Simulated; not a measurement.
# CoIr: the effect of functional

CoIr:

```xyz
2
Lattice="1.3502 0.7795 4.2465 -1.3502 0.7795 4.2465 0.0000 -1.5591 4.2465" Properties=species:S:1:pos:R:3 pbc="T T T"
Ir    0.0000    0.0000    6.3697
Co    0.0000    0.0000    0.0000
```

The cell comes from a database or a generator and needn't be the stable form of this composition.

The cell isn't the ideal one: volume scaled by 1.06.

Alike in all runs:

| Property | Result |
| --- | --- |
| Program | unnamed code |
| Task | single point |
| Potentials or basis | built-in PAW |
| k mesh | 12 × 12 × 12 |
| Occupations | fermi-dirac, width 0.05 eV |
| Spin | collinear spin, ferromagnetic start |
| Starting moments | [0.6, 2.0] μB |

| functional | cutoff | pressure (GPa) | moment (μB) |
| --- | --- | --- | --- |
| LDA | 420 eV (not typed: the program's choice for these potentials) | ? | ? |
| PBEsol | 420 eV (not typed: the program's choice for these potentials) | -18.3 | 1.83 |
| r2SCAN | 500 eV (not typed: the program's choice for these potentials) | -7.4 | 2.85 |

Question: What does the run with functional LDA give?

Answer: Pressure -25.1 GPa; moment 1.67 μB.

Caveats: the PAW data sets come from PBE, with cores solved anew for the run's functional, which leaves a small shift of forces and pressure; the magnetic or orbital state may not be the lowest (some runs).

Runs at the PBE level aren't shown here.

Wall time of the runs with 2 atoms in the input: LDA single point, 18 s on one thread of Intel Xeon at 2.3 GHz; PBEsol single point, 28 s on one thread of Intel Xeon at 2.3 GHz; r2SCAN single point, 95 s on 2 threads of Intel Xeon at 2.5 GHz (Skylake/Cascade Lake). Each time covers all that its run computed. The hosts were shared, and the program was a development build.
